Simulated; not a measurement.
# The cluster H2Au3+: a spread of methods and bases

Aim: run the cluster H2Au3+ under a spread of inputs, and see what each costs and gives.

Method: the settings change from run to run; program: unnamed code, Gaussian basis.

## Step 1: The geometry

The structure was relaxed beforehand with PBE-D4 in a triple-zeta def2 set. Au takes a core potential in def2 sets; no spin-orbit term is included.

5 atoms, charge 1, spin multiplicity 1.

Atoms are counted from 1 here; the program's logs count them from 0.

Bond lengths: Au1–Au2 2.650 Å, Au1–Au3 2.650 Å, Au1–H4 1.803 Å, Au1–H5 1.804 Å, Au2–H4 1.648 Å, Au3–H5 1.648 Å. Angles: Au2–Au1–Au3 166.7°, Au2–Au1–H4 37.7°, Au2–Au1–H5 150.0°, Au3–Au1–H4 150.0°, Au3–Au1–H5 37.8°, H4–Au1–H5 142.1°, Au1–Au2–H4 42.0°, Au1–Au3–H5 42.1°, Au1–H4–Au2 100.2°, Au1–H5–Au3 100.2°.

## Step 2: r2SCAN0/def2-SVP

This run has charge +2, multiplicity 2, a point charge of -1.00 e beside it, D3(BJ) dispersion.

File in.yaml:

```yaml
crystal:
  periodic: [false, false, false]
  atoms:
    - {symbol: Au, position_ang: [-0.107643, 0.026423, -0.012072]}
    - {symbol: Au, position_ang: [-0.994069, -1.340601, 2.077863]}
    - {symbol: Au, position_ang: [0.187086, 1.539579, -2.167100]}
    - {symbol: H, position_ang: [0.226887, -0.289236, 1.731611]}
    - {symbol: H, position_ang: [0.687729, 0.063825, -1.630292]}
basis:
  gaussian: {orbitals: def2-SVP, point_charges: [{charge: -1.00, position_ang: [4.115, 0.046, -0.413]}]}
total_charge: 2
magnetization: {spin_polarized: true, initial_magnetization: 1}
hamiltonian: {xc: {name: r2SCAN0}, dispersion: d3bj}
output: {forces: true}
```

Run with:

```sh
dft run in.yaml --threads 2 --pin off --events-out ev --progress --plain --max-ram 4352MiB
```

Standard output, cut to the lines that bear on the results:

```text
Warning: the engine holds no damping parameters fitted to this dispersion correction and functional, so the run takes those fitted to r2scan0 beside the three-body term, which d3bj leaves out (hamiltonian.dispersion, under Limitations)
Functional definition: r2SCAN0
  name "r2SCAN0"
  cite "Bursch, Neugebauer, Ehlert & Grimme, J. Chem. Phys. 156, 134105 (2022) doi:10.1063/5.0086040"
  cite "Furness, Kaplan, Ning, Perdew & Sun, J. Phys. Chem. Lett. 11, 8208 (2020) doi:10.1021/acs.jpclett.0c02405"
  cite "Furness, Kaplan, Ning, Perdew & Sun, J. Phys. Chem. Lett. 11, 9248 (2020) doi:10.1021/acs.jpclett.0c03077"
  parent r2scan
[...]
1084 factors; integrals over basis functions are off by at most 1.3e-3 eV
[...]
mean field -11097.14488621 eV, -407.8125526534 hartree, gradient 9.2e-6 eV, S^2 0.762789; 6 other end points of the search recorded, 0 dependent functions left out
[...]
reference -11097.14490596 eV, -407.8125533791 hartree; 29, 28 occupied and 77, 78 virtual orbitals, 1084 factors
Total energy: -11097.19907664 eV, -407.8145441147 hartree
Atom 0 at    -0.107643     0.026423    -0.012072 Å, force     0.434441    -0.164500     0.154593 eV/Å
Atom 1 at    -0.994069    -1.340601     2.077863 Å, force     0.154876    -0.114581     0.247836 eV/Å
Atom 2 at     0.187086     1.539579    -2.167100 Å, force     0.599977     0.172280    -0.416752 eV/Å
Atom 3 at     0.226887    -0.289236     1.731611 Å, force    -0.048800    -0.081251    -0.163135 eV/Å
Atom 4 at     0.687729     0.063825    -1.630292 Å, force    -0.005937     0.067145     0.274897 eV/Å
Dipole moment:     0.196707     0.188750    -0.305714 e Å
```

Wall time 21 s (2 threads of Intel Xeon Platinum 8375C at 2.90GHz, shared host).

Largest force 0.751 eV/Å, ⟨S²⟩ 0.763.

## Step 3: wB97M-V/def2-mTZVPP

This run has atoms shaken by 0.03 Å, the search for lower states set to full.

File in.yaml:

```yaml
crystal:
  periodic: [false, false, false]
  atoms:
    - {symbol: Au, position_ang: [-0.129570, 0.071092, 0.021565]}
    - {symbol: Au, position_ang: [-0.924918, -1.326513, 2.051073]}
    - {symbol: Au, position_ang: [0.177040, 1.471027, -2.177743]}
    - {symbol: H, position_ang: [0.215560, -0.292860, 1.803187]}
    - {symbol: H, position_ang: [0.651204, 0.075003, -1.627011]}
basis:
  gaussian: {orbitals: def2-mTZVPP}
total_charge: 1
hamiltonian: {xc: {name: wB97M-V}}
scf: {lower_state_search: full}
output: {forces: true}
```

The command is unchanged.

Standard output, cut to the lines that bear on the results:

```text
Functional definition: wB97M-V
  name "wB97M-V"
  cite "Mardirossian & Head-Gordon, J. Chem. Phys. 144, 214110 (2016) doi:10.1063/1.4952647"
  cite "Becke, J. Chem. Phys. 107, 8554 (1997) doi:10.1063/1.475007"
  cite "Vydrov & Van Voorhis, J. Chem. Phys. 133, 244103 (2010) doi:10.1063/1.3521275"
  # Of w^i u^j: cxij and so on, Table III.
[...]
  gx(w, u) = 1 - cx + cx01*u + cx10*w
  gss(w, u) = css00 + css04*u^4 + css10*w + css20*w^2 + css43*w^4*u^3
  gos(w, u) = cos00 + cos10*w + (cos20 + cos21*u)*w^2 + (cos60 + cos61*u)*w^6
[...]
      + integral(e_c_pw_mod_opposite_spin*gos(b97_w_opposite, b97_u_opposite)) + vv10(b, c)
1381 factors; integrals over basis functions are off by at most 6.7e-4 eV
326 factors; integrals over basis functions are off by at most 1.3e-5 eV
[...]
mean field -11099.05363976 eV, -407.8826980525 hartree, gradient 6.2e-5 eV, S^2 0.000000; 4 other end points of the search recorded, 0 dependent functions left out
[...]
reference -11099.05370790 eV, -407.8827005565 hartree; 29, 29 occupied and 89, 89 virtual orbitals, 1381 factors
Total energy: -11099.05370790 eV, -407.8827005565 hartree
Atom 0 at    -0.129570     0.071092     0.021565 Å, force     0.343593     0.075200    -0.174188 eV/Å
Atom 1 at    -0.924918    -1.326513     2.051073 Å, force    -1.083773    -1.147829     0.849361 eV/Å
Atom 2 at     0.177040     1.471027    -2.177743 Å, force    -0.244690     1.099268    -0.743949 eV/Å
Atom 3 at     0.215560    -0.292860     1.803187 Å, force     0.736023     0.743586    -0.205749 eV/Å
Atom 4 at     0.651204     0.075003    -1.627011 Å, force     0.248848    -0.770225     0.274526 eV/Å
Dipole moment:    -0.248002     0.034995    -0.043518 e Å
```

Run time: 45 s. Hardware: 2 threads of Intel Xeon Platinum 8375C at 2.90GHz, shared host.

Largest force 1.793 eV/Å.

## Step 4: PBE0/def2-SVPD

Set apart from the defaults: atoms shaken by 0.03 Å.

File in.yaml:

```yaml
crystal:
  periodic: [false, false, false]
  atoms:
    - {symbol: Au, position_ang: [-0.129747, 0.053414, 0.019386]}
    - {symbol: Au, position_ang: [-0.991579, -1.366664, 2.079938]}
    - {symbol: Au, position_ang: [0.151576, 1.531514, -2.157816]}
    - {symbol: H, position_ang: [0.248694, -0.251323, 1.741332]}
    - {symbol: H, position_ang: [0.684559, 0.052384, -1.607689]}
basis:
  gaussian: {orbitals: def2-SVPD}
total_charge: 1
hamiltonian: {xc: {name: PBE0}}
output: {forces: true}
```

Launched as before.

Standard output, cut to the lines that bear on the results:

```text
Functional definition: PBE0
  name "PBE0"
  cite "Adamo & Barone, J. Chem. Phys. 110, 6158 (1999) doi:10.1063/1.478522"
  cite "Perdew, Burke & Ernzerhof, Phys. Rev. Lett. 77, 3865 (1996) doi:10.1103/PhysRevLett.77.3865"
  parent pbe
[...]
1140 factors; integrals over basis functions are off by at most 1.1e-3 eV
[...]
mean field -11105.98194693 eV, -408.1373086446 hartree, gradient 7.6e-5 eV, S^2 0.000000; 0 other end points of the search recorded, 0 dependent functions left out
[...]
reference -11105.98198798 eV, -408.1373101533 hartree; 29, 29 occupied and 92, 92 virtual orbitals, 1140 factors
Total energy: -11105.98198798 eV, -408.1373101533 hartree
Atom 0 at    -0.129747     0.053414     0.019386 Å, force     0.266767    -0.073348     0.015433 eV/Å
Atom 1 at    -0.991579    -1.366664     2.079938 Å, force     0.259027     0.206778     0.110321 eV/Å
Atom 2 at     0.151576     1.531514    -2.157816 Å, force     0.096435    -0.108800    -0.130490 eV/Å
Atom 3 at     0.248694    -0.251323     1.741332 Å, force    -0.435996    -0.313469    -0.009093 eV/Å
Atom 4 at     0.684559     0.052384    -1.607689 Å, force    -0.186233     0.288840     0.013829 eV/Å
Dipole moment:    -0.190299     0.041258    -0.031914 e Å
```

Wall time 4.5 s (2 threads of Intel Xeon Platinum 8375C at 2.90GHz, shared host).

Largest force 0.537 eV/Å.

## Step 5: r2SCAN0/def2-TZVP

Set apart from the defaults: D3(BJ) dispersion.

File in.yaml:

```yaml
crystal:
  periodic: [false, false, false]
  atoms:
    - {symbol: Au, position_ang: [-0.107643, 0.026423, -0.012072]}
    - {symbol: Au, position_ang: [-0.994069, -1.340601, 2.077863]}
    - {symbol: Au, position_ang: [0.187086, 1.539579, -2.167100]}
    - {symbol: H, position_ang: [0.226887, -0.289236, 1.731611]}
    - {symbol: H, position_ang: [0.687729, 0.063825, -1.630292]}
basis:
  gaussian: {orbitals: def2-TZVP}
total_charge: 1
hamiltonian: {xc: {name: r2SCAN0}, dispersion: d3bj}
output: {forces: true}
```

Same command.

Standard output, cut to the lines that bear on the results:

```text
Warning: the engine holds no damping parameters fitted to this dispersion correction and functional, so the run takes those fitted to r2scan0 beside the three-body term, which d3bj leaves out (hamiltonian.dispersion, under Limitations)
Functional definition: r2SCAN0
  name "r2SCAN0"
  cite "Bursch, Neugebauer, Ehlert & Grimme, J. Chem. Phys. 156, 134105 (2022) doi:10.1063/5.0086040"
  cite "Furness, Kaplan, Ning, Perdew & Sun, J. Phys. Chem. Lett. 11, 8208 (2020) doi:10.1021/acs.jpclett.0c02405"
  cite "Furness, Kaplan, Ning, Perdew & Sun, J. Phys. Chem. Lett. 11, 9248 (2020) doi:10.1021/acs.jpclett.0c03077"
  parent r2scan
[...]
1226 factors; integrals over basis functions are off by at most 9.6e-4 eV
[...]
mean field -11106.75882938 eV, -408.1658585481 hartree, gradient 4.6e-5 eV, S^2 0.000000; 0 other end points of the search recorded, 0 dependent functions left out
[...]
reference -11106.75884482 eV, -408.1658591156 hartree; 29, 29 occupied and 103, 103 virtual orbitals, 1226 factors
Total energy: -11106.81301549 eV, -408.1678498512 hartree
Atom 0 at    -0.107643     0.026423    -0.012072 Å, force     0.221505    -0.055422     0.025057 eV/Å
Atom 1 at    -0.994069    -1.340601     2.077863 Å, force     0.158871     0.176803    -0.083614 eV/Å
Atom 2 at     0.187086     1.539579    -2.167100 Å, force     0.039767    -0.226695     0.104539 eV/Å
Atom 3 at     0.226887    -0.289236     1.731611 Å, force    -0.239577    -0.112046    -0.113755 eV/Å
Atom 4 at     0.687729     0.063825    -1.630292 Å, force    -0.180566     0.217361     0.067774 eV/Å
Dipole moment:    -0.215321     0.053129    -0.023887 e Å
```

It took 9.5 s on 2 threads of Intel Xeon Platinum 8375C at 2.90GHz, shared host.

Largest force 0.291 eV/Å.

## Step 6: The runs in one table

```
              level  charge  multiplicity               geometry  functions  energy (eV)   time
   r2SCAN0/def2-SVP       2             2  relaxed, point charge        106   -11097.199   21 s
wB97M-V/def2-mTZVPP       1             1                 shaken        118   -11099.054   45 s
     PBE0/def2-SVPD       1             1                 shaken        121   -11105.982  4.5 s
  r2SCAN0/def2-TZVP       1             1                relaxed        132   -11106.813  9.5 s
```

## Step 7: Summary of results

| quantity | value |
| --- | --- |
| runs | 4 |
| quickest | PBE0/def2-SVPD, 4.5 s |
| slowest | wB97M-V/def2-mTZVPP, 45 s |

**Reading.** The runs differ in state or geometry as well as level, so their energies can't be set against each other. wB97M-V/def2-mTZVPP took 10 times as long as PBE0/def2-SVPD. The jobs differ in tasks and options as well as level. 
